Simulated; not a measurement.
# MgO: properties of a relaxed candidate, part 2 of 3

The task, for MgO: see whether it has a gap, which orbitals make up the states near it and how charge is shared, tighten the relaxation, compute its phonons and locate the band edges and the effective masses.

DFT PBE, scalar-relativistic, plane waves, PAW. The steps go on from the part before.

## Step 3: Relaxing to 0.001 eV/Å, on the response runs' mesh and smearing

Contents of input.yaml:

```yaml
crystal:
  lattice:
    - [3.5207161421, 0.0, 0.0]
    - [-1.760358071, 3.0490296186, 0.0]
    - [0.0, 0.0, 4.2374418908]
  atoms:
    - { symbol: Mg, position: [0.6666666667, 0.3333333333, 0.75] }
    - { symbol: Mg, position: [0.3333333333, 0.6666666667, 0.25] }
    - { symbol: O, position: [0.6666666667, 0.3333333333, 0.25] }
    - { symbol: O, position: [0.3333333333, 0.6666666667, 0.75] }
basis:
  ecutwfc: 420
kpoints:
  mp_grid: { grid: [6, 6, 6] }
hamiltonian:
  xc: pbe
scf:
  occupations: { method: fixed }
output:
  forces: true
  stress: true
  eigenvalues: true
  write_density: true
  write_potential: true
  elf: true
  volumetric_format: npy
relax:
  adjacent_minimum: "off"
  f_tol: 0.001
  max_steps: 60
  cell: { stress_tol: 0.01 }
```

Started as:

```console
$ dft run input.yaml --threads 1 --pin off --max-ram 2560MiB --backend cpu --events-out ev --progress --plain --runs-dir out
```

Log:

```text
Warning: RAYON_NUM_THREADS=1 ignored (pool sized by the plan → 1); use --threads N
Engine: dft, aarch64-unknown-linux-gnu
Pseudopotentials: kind: paw
Pseudopotential: Mg, paw, valence charge 10, recommended cutoff 420 eV (normal), Mg.paw
Pseudopotential: O, paw, valence charge 6, recommended cutoff 420 eV (normal), O.paw
Functional definition: PBE
  parameter kappa = 0.804
  parameter beta = 0.06672455060314922
  exchange = pbe_x(kappa = kappa, mu = beta*pi^2/3)
  correlation = pbe_c(beta = beta)
Crystal: 4 atoms, lattice volume = 45.488 Å³
Basis set: ecut = 420 eV, 909 PW (Γ), exchange–correlation on 48×48×60 points (8 copies of the dense FFT grid, shifted against one another)
Bands: 20, of which v1, the nominal top of the filled ones, is band 16 counted from 1 (15 counted from 0)
Symmetry: 24 space group operations
Space group: P63/mmc (ITA 194), of the structure as read, at distance tolerance 3.6e-5 Å
k-points: 28 of 216
Non-local potential: Mg, projectors of the file, l = 0: 3, l = 1: 2, l = 2: 1
Non-local potential: O, projectors of the file, l = 0: 2, l = 1: 2, l = 2: 1
PAW form: soft (Blöchl's): semilocal exchange-correlation on the pseudo side does not see the compensation charge
PAW one-centre angular grid: Mg, 110 points (default); XC on 64 Gauss nodes
PAW one-centre angular grid: O, 110 points (default); XC on 64 Gauss nodes
Initial density: superposition of atomic densities (neutral atoms: chi_scale 0, normalization atom), corrected by the library's trained network
Initial wavefunctions: pseudopotential atomic-orbital guess
Functional: x = pbe(κ = 0.804, μ = 0.2195149727645171), c = pbe(β = 0.06672455060314922)
SCF iter   1: F=—  HF=-4988.138852 eV  |F-HF|=—  |Δ(HF+E_count)|=         —  Δρ=1.15e-3  dr2=2.78e-4  ethr=1.77e-3  ⟨swp⟩=4.7  Hψ=2306  notcnv=0  defer=51
preconditioner: auto → Resta (q_TF=auto, 2.573 Å⁻¹)  ε∞=3.2  [insulator: Δε(μ)=3.272 eV  Ē_g=14.729 eV  n_scr=20 (ndim 8)  ℏωp=22.0 eV  f_vac=0.063  ε∞_Penn≈3.2]
SCF iter   2: F=—  HF=-4988.138687 eV  |F-HF|=—  |Δ(HF+E_count)|=   1.66e-4  Δρ=5.72e-4  dr2=7.37e-5  ethr=8.69e-7  ⟨swp⟩=2.1  Hψ=1292  notcnv=0  defer=56
SCF iter   3: F=—  HF=-4988.139317 eV  |F-HF|=—  |Δ(HF+E_count)|=   6.30e-4  Δρ=2.77e-4  dr2=2.25e-5  ethr=2.30e-7  ⟨swp⟩=3.0  Hψ=1064  notcnv=0  defer=56
SCF iter   4: F=—  HF=-4988.139351 eV  |F-HF|=—  |Δ(HF+E_count)|=   3.44e-5  Δρ=5.41e-5  dr2=9.35e-7  ethr=7.04e-8  ⟨swp⟩=2.4  Hψ=920  notcnv=0  defer=56
SCF iter   5: F=—  HF=-4988.139351 eV  |F-HF|=—  |Δ(HF+E_count)|=   1.54e-7  Δρ=3.34e-5  dr2=3.42e-7  ethr=2.92e-9  ⟨swp⟩=2.0  Hψ=959  notcnv=0  defer=56
SCF iter   6: F=-4988.139351 eV  HF=-4988.139351 eV  |F-HF|=1.77e-8  |Δ(HF+E_count)|=   5.17e-8  Δρ=4.51e-6  dr2=9.66e-9  ethr=3.13e-10  ⟨swp⟩=10.2  Hψ=4097  notcnv=0
SCF 1 converged in 6 iterations: F = -4988.139351 eV  dr2 = 9.66e-9
relax step   1: F+E_penalty+E_count = -4988.13935145 eV  Δ(F+E_penalty+E_count) = +0.000e0 eV  max|allowed force component| = 7.618e-17 eV/Å  Δτ_max = 0.0000 Å  P = +0.026 GPa  Ω = 45.488 Å³  (6 SCF iters, dr2 threshold 1.00e-7 eV, accepted)
Crystal: 4 atoms, lattice volume = 45.492 Å³
Initial density: handed on by an earlier stage of this run
Initial wavefunctions: those handed on with the density
iter 1 solved again at ethr=2.24e-10 eV; its pass at ethr=3.10e-3 eV (dr2=7.17e-8 eV) is discarded
SCF iter   1: F=—  HF=-4988.138805 eV  |F-HF|=—  |Δ(HF+E_count)|=         —  Δρ=1.91e-5  dr2=6.31e-8  ethr=2.24e-10  ⟨swp⟩=2.0  Hψ=2642  notcnv=0
preconditioner: auto → Resta (q_TF=auto, 2.573 Å⁻¹)  ε∞=3.2  [insulator: Δε(μ)=3.278 eV  Ē_g=14.729 eV  n_scr=20 (ndim 8)  ℏωp=22.0 eV  f_vac=0.064  ε∞_Penn≈3.2]
SCF iter   2: F=—  HF=-4988.139340 eV  |F-HF|=—  |Δ(HF+E_count)|=   5.34e-4  Δρ=9.29e-6  dr2=9.45e-9  ethr=1.97e-10  ⟨swp⟩=3.2  Hψ=1347  notcnv=0
SCF iter   3: F=-4988.139340 eV  HF=-4988.139340 eV  |F-HF|=6.67e-9  |Δ(HF+E_count)|=   6.13e-9  Δρ=5.49e-6  dr2=3.07e-9  ethr=1.79e-11  ⟨swp⟩=8.7  Hψ=3271  notcnv=0
SCF 2 converged in 3 iterations: F = -4988.139340 eV  dr2 = 3.07e-9
relax step   2: F+E_penalty+E_count = -4988.13933963 eV  Δ(F+E_penalty+E_count) = +1.182e-5 eV  max|allowed force component| = 2.080e-16 eV/Å  Δτ_max = 0.0000 Å  P = +0.014 GPa  Ω = 45.492 Å³  energy of the carried Pulay correction = -1.254e-5 eV  (3 SCF iters, dr2 threshold 5.74e-9 eV, accepted)
Crystal: 4 atoms, lattice volume = 45.498 Å³
iter 1 solved again at ethr=4.67e-10 eV; its pass at ethr=3.10e-3 eV (dr2=1.49e-7 eV) is discarded
SCF iter   1: F=—  HF=-4988.138788 eV  |F-HF|=—  |Δ(HF+E_count)|=         —  Δρ=2.09e-5  dr2=1.53e-7  ethr=4.67e-10  ⟨swp⟩=2.0  Hψ=2642  notcnv=0
preconditioner: auto → Resta (q_TF=auto, 2.573 Å⁻¹)  ε∞=3.2  [insulator: Δε(μ)=3.278 eV  Ē_g=14.728 eV  n_scr=20 (ndim 8)  ℏωp=22.0 eV  f_vac=0.064  ε∞_Penn≈3.2]
SCF iter   2: F=—  HF=-4988.139323 eV  |F-HF|=—  |Δ(HF+E_count)|=   5.35e-4  Δρ=1.30e-5  dr2=2.98e-8  ethr=4.67e-10  ⟨swp⟩=3.5  Hψ=1300  notcnv=0
SCF iter   3: F=—  HF=-4988.139323 eV  |F-HF|=—  |Δ(HF+E_count)|=   7.69e-9  Δρ=6.43e-6  dr2=9.02e-9  ethr=9.30e-11  ⟨swp⟩=2.0  Hψ=1002  notcnv=0
SCF iter   4: F=-4988.139323 eV  HF=-4988.139323 eV  |F-HF|=7.96e-10  |Δ(HF+E_count)|=   5.04e-9  Δρ=1.75e-6  dr2=1.43e-9  ethr=7.97e-12  ⟨swp⟩=6.8  Hψ=3408  notcnv=0
SCF 3 converged in 4 iterations: F = -4988.139323 eV  dr2 = 1.43e-9
relax step   3: F+E_penalty+E_count = -4988.13932298 eV  Δ(F+E_penalty+E_count) = +1.665e-5 eV  max|allowed force component| = 1.758e-16 eV/Å  Δτ_max = 0.0000 Å  P = -0.002 GPa  Ω = 45.498 Å³  energy of the carried Pulay correction = -2.976e-5 eV  (4 SCF iters, dr2 threshold 2.55e-9 eV, accepted)
Initial wavefunctions: pseudopotential atomic-orbital guess (no wavefunctions were taken with the density)
iter 1 solved again at ethr=2.46e-8 eV; its pass at ethr=3.10e-3 eV (dr2=7.88e-6 eV) is discarded
SCF iter   1: F=—  HF=-4988.138807 eV  |F-HF|=—  |Δ(HF+E_count)|=         —  Δρ=1.67e-5  dr2=2.97e-8  ethr=2.46e-8  ⟨swp⟩=3.2  Hψ=3847  notcnv=0  defer=55
SCF iter   2: F=—  HF=-4988.139341 eV  |F-HF|=—  |Δ(HF+E_count)|=   5.34e-4  Δρ=9.05e-6  dr2=1.01e-8  ethr=9.29e-11  ⟨swp⟩=3.1  Hψ=1399  notcnv=0  defer=51
SCF iter   3: F=—  HF=-4988.139341 eV  |F-HF|=—  |Δ(HF+E_count)|=   2.41e-9  Δρ=5.66e-6  dr2=3.26e-9  ethr=3.16e-11  ⟨swp⟩=2.1  Hψ=1011  notcnv=0  defer=51
SCF iter   4: F=—  HF=-4988.139341 eV  |F-HF|=—  |Δ(HF+E_count)|=   3.50e-9  Δρ=2.98e-6  dr2=8.75e-10  ethr=1.02e-11  ⟨swp⟩=2.0  Hψ=784  notcnv=0  defer=51
SCF iter   5: F=—  HF=-4988.139341 eV  |F-HF|=—  |Δ(HF+E_count)|=   1.87e-9  Δρ=7.46e-7  dr2=5.52e-11  ethr=2.73e-12  ⟨swp⟩=2.0  Hψ=1008  notcnv=0  defer=51
SCF iter   6: F=—  HF=-4988.139341 eV  |F-HF|=—  |Δ(HF+E_count)|=  1.19e-10  Δρ=2.88e-7  dr2=8.34e-12  ethr=1.00e-12  ⟨swp⟩=1.0  Hψ=560  notcnv=0  defer=51
SCF iter   7: F=—  HF=-4988.139341 eV  |F-HF|=—  |Δ(HF+E_count)|=  1.36e-11  Δρ=1.43e-7  dr2=2.12e-12  ethr=1.00e-12  ⟨swp⟩=1.0  Hψ=560  notcnv=0  defer=51
SCF iter   8: F=-4988.139341 eV  HF=-4988.139341 eV  |F-HF|=9.09e-13  |Δ(HF+E_count)|=  1.82e-12  Δρ=8.61e-8  dr2=7.49e-13  ethr=1.00e-12  ⟨swp⟩=7.0  Hψ=2520  notcnv=0
SCF 4 converged in 8 iterations: F = -4988.139341 eV  dr2 = 7.49e-13
relax step   4: F+E_penalty+E_count = -4988.13934096 eV  Δ(F+E_penalty+E_count) = -1.798e-5 eV  max|allowed force component| = 1.365e-16 eV/Å  Δτ_max = 0.0000 Å  P = -0.001 GPa  Ω = 45.498 Å³  stress off target by 4.02e-3 GPa  SCF on the basis re-selected at this cell (its energy is not comparable with the rows above)  (8 SCF iters)
basis re-selected at this cell: Δ(F+E_penalty+E_count) = -1.798e-5 eV, ΔP = +0.001 GPa vs the last step (what re-selecting the basis moved, of the pressure what is left beyond the Pulay correction that the steps carried, after the strain that the cell walked since its last selection, with what the two solves' SCF thresholds leave and, on support functions, any second-order correction that the steps lacked; it is no measure of the basis error at this ecutwfc). This SCF's stress stands 4.02e-3 GPa from its target on what of the cell is left free (relax.cell.stress_tol is 1.00e-2 GPa) and its largest allowed force component is 1.36e-16 eV/Å (relax.f_tol is 1.00e-3 eV/Å): within both
SCF converged after 8 iterations
Free energy (F): -4988.139341 eV
Harris-Foulkes:  -4988.139341 eV  (|F-HF|=9.09e-13)
Internal energy: -4988.139341 eV  (E = F + TS)
E sigma→0 (E₀):  -4988.139341 eV
Fermi energy:    5.859323 eV
--- Per-component energies (eV) ---
  E_band       = -657.829341
  E_kinetic    = 508.668990
  E_local      = -3684.273211  (includes V_loc(G=0)·N_el)
  E_nonlocal   = 285.743219
  E_hartree    = 1312.655517
  E_xc         = -209.326672
  E_vxc        = -268.093615  (∫ρ·V_xc dr)
  E_paw        = -900.102007  (= ΣΔE_a)
  E_vpaw       = -125.190730  (= ΣTr[D̂ρ^β])
  E_aug_tail   = 0.004996  (compensation charges beyond the density's cutoff)
  E_ewald      = -2301.510174
  E_smearing   = -0.000000  (= −TS)
  E_closure    = 0.000000  (closes the sum)
  Σ components = -4988.139341   (vs F -4988.139341, Δ=0.00e0)
--- Forces (eV/Å), atoms counted from 1 ---
  atom   1  Mg    -0.00000000     0.00000000     0.00000000
  atom   2  Mg     0.00000000    -0.00000000     0.00000000
  atom   3  O      0.00000000     0.00000000     0.00000000
  atom   4  O      0.00000000    -0.00000000     0.00000000
  max |Σ_I F_I| component: 4.74e-17 eV/Å
--- Stress (GPa, compression-positive) ---
       -0.003575      -0.000000       0.000000
        0.000000      -0.003575       0.000000
        0.000000       0.000000       0.004023
  P = ⅓ Tr σ = -0.0010 GPa (-0.010 kbar)
--- Band table (eV; the first three rows and the last of 28) ---
  k-point 0: bands = ["-66.5213", "-66.5108", "-33.3039", "-33.2870", "-33.2870", "-33.2634", "-33.2634", "-33.2379", "-10.9269", "-9.6241", "2.3508", "4.1986", "4.1986", "5.0886", "5.0886", "5.8593", "9.1377", "15.0781", "17.8112", "18.2305"]
  k-point 1: bands = ["-66.5206", "-66.5115", "-33.3000", "-33.2854", "-33.2854", "-33.2650", "-33.2650", "-33.2428", "-10.8380", "-9.7080", "2.4682", "4.2544", "4.2544", "5.0250", "5.0250", "5.3589", "9.6856", "14.5946", "18.1442", "18.1442"]
  k-point 2: bands = ["-66.5187", "-66.5134", "-33.2889", "-33.2811", "-33.2811", "-33.2692", "-33.2692", "-33.2559", "-10.5955", "-9.9410", "2.8428", "4.4024", "4.4085", "4.4085", "4.8536", "4.8536", "10.8298", "13.4788", "18.1721", "18.1721"]
  k-point 27: bands = ["-66.5154", "-66.5154", "-33.3121", "-33.3121", "-33.2826", "-33.2826", "-33.2468", "-33.2468", "-9.9478", "-9.9478", "2.3775", "2.3775", "3.4816", "3.4816", "5.4942", "5.4942", "13.9124", "13.9124", "16.4483", "16.4483"]
--- Relaxed structure (3 steps of the walk, 3 accepted, 1 SCFs on fresh bases) ---
  F+E_penalty+E_count = -4988.13934096 eV   max|allowed force component| = 1.365e-16 eV/Å   (the final SCF, on the basis selected at the relaxed cell)
  cell:  # Å, volume = 45.4976 Å³
    - [3.520781246570619, -2.8868091144503476e-11, 0.0]
    - [-1.7603906232603088, 3.0490860007124336, 0.0]
    - [0.0, 0.0, 4.238180904460342]
  atoms:
    - { symbol: Mg, position: [0.6666666666666665, 0.3333333333333332, 0.75] }
    - { symbol: Mg, position: [0.3333333333333332, 0.6666666666666664, 0.24999999999999997] }
    - { symbol: O, position: [0.6666666666666665, 0.3333333333333332, 0.24999999999999997] }
    - { symbol: O, position: [0.3333333333333332, 0.6666666666666664, 0.75] }
```

It took 4.9 s on 1 thread of Arm Neoverse V2, shared host; peak memory 0.29 GiB.

Relaxation path:

```
step  E - E(step 1) (eV/cell)  largest force component (eV/Å)  pressure (GPa)  volume (Å³)
   1                   0.0000                          0.0000            0.03        45.49
   2                   0.0000                          0.0000            0.01        45.49
   3                   0.0000                          0.0000            0.00        45.50
   4                   0.0000                          0.0000            0.00        45.50
```

Step 1 is the start. Step 4 repeats the geometry before it on a plane-wave basis chosen anew for that cell, so its energy need not be comparable with the rows above.

|  | before | after | change |
| --- | --- | --- | --- |
| a (Å) | 3.521 | 3.521 | 0.0 % |
| b (Å) | 3.521 | 3.521 | 0.0 % |
| c (Å) | 4.237 | 4.238 | 0.0 % |
| volume (Å³/atom) | 11.37 | 11.37 | 0.0 % |
| shortest distance (Å) | 2.033 | 2.033 | 0.0 % |
| space group (0.01 Å) | P6_3/mmc | P6_3/mmc | same |

The run keeps the 24 symmetry operations of the start, so it could not have lowered the symmetry.

Density in a lattice plane of the grid's cell (edges 3.52 and 4.24 Å, at 0.333 of the third edge), which holds Mg and O.

Values in e/Å³, 12 rows by 10 columns:
```
 0.11  0.13  0.14  0.12  0.10  0.15  0.48  0.60  0.22  0.11
 0.17  0.23  0.24  0.19  0.15  0.75  8.49 11.00  2.55  0.18
 0.20  0.28  0.29  0.23  0.20  1.82 19.64 25.06  6.20  0.26
 0.17  0.23  0.24  0.19  0.15  0.75  8.49 11.00  2.55  0.18
 0.11  0.13  0.14  0.12  0.10  0.15  0.48  0.60  0.22  0.11
 0.08  0.08  0.08  0.08  0.11  0.19  0.29  0.31  0.22  0.13
 0.11  0.07  0.06  0.09  0.20  0.50  1.06  1.19  0.68  0.27
 0.17  0.08  0.07  0.13  0.37  1.33  4.07  4.67  2.18  0.56
 0.20  0.09  0.08  0.15  0.48  2.02  6.23  6.99  3.44  0.75
 0.17  0.08  0.07  0.13  0.37  1.33  4.07  4.67  2.18  0.56
 0.11  0.07  0.06  0.09  0.20  0.50  1.06  1.19  0.68  0.27
 0.08  0.08  0.08  0.08  0.11  0.19  0.29  0.31  0.22  0.13
```
Columns run along the first of these edges and rows up along the second, over one cell in 10 and 12 even steps from the bottom left corner. Atoms in the plane (fractional): Mg at (0.67, 0.75), O at (0.67, 0.25).

ELF in the same plane.

Values, 12 rows by 10 columns:
```
0.16 0.34 0.37 0.23 0.06 0.04 0.14 0.17 0.06 0.04
0.30 0.56 0.58 0.43 0.07 0.22 0.39 0.38 0.32 0.05
0.34 0.63 0.65 0.49 0.07 0.34 0.29 0.24 0.38 0.08
0.30 0.56 0.58 0.43 0.07 0.22 0.39 0.38 0.32 0.05
0.16 0.34 0.37 0.23 0.06 0.04 0.14 0.17 0.06 0.04
0.08 0.10 0.11 0.08 0.11 0.26 0.33 0.33 0.29 0.15
0.16 0.05 0.04 0.11 0.39 0.70 0.80 0.81 0.75 0.52
0.31 0.04 0.02 0.17 0.64 0.82 0.73 0.69 0.81 0.73
0.35 0.04 0.02 0.19 0.70 0.83 0.50 0.37 0.77 0.78
0.31 0.04 0.02 0.17 0.64 0.82 0.73 0.69 0.81 0.73
0.16 0.05 0.04 0.11 0.39 0.70 0.80 0.81 0.75 0.52
0.08 0.10 0.11 0.08 0.11 0.26 0.33 0.33 0.29 0.15
```
Columns run along the first of these edges and rows up along the second, over one cell in 10 and 12 even steps from the bottom left corner. Atoms in the plane (fractional): Mg at (0.67, 0.75), O at (0.67, 0.25).

Both are smooth fields of the valence electrons: close to the nuclei they are not physical.

Outside the cores ELF peaks at 0.83 in the shell around O, 0.7 Å from O.

[end of part 2 of 3]
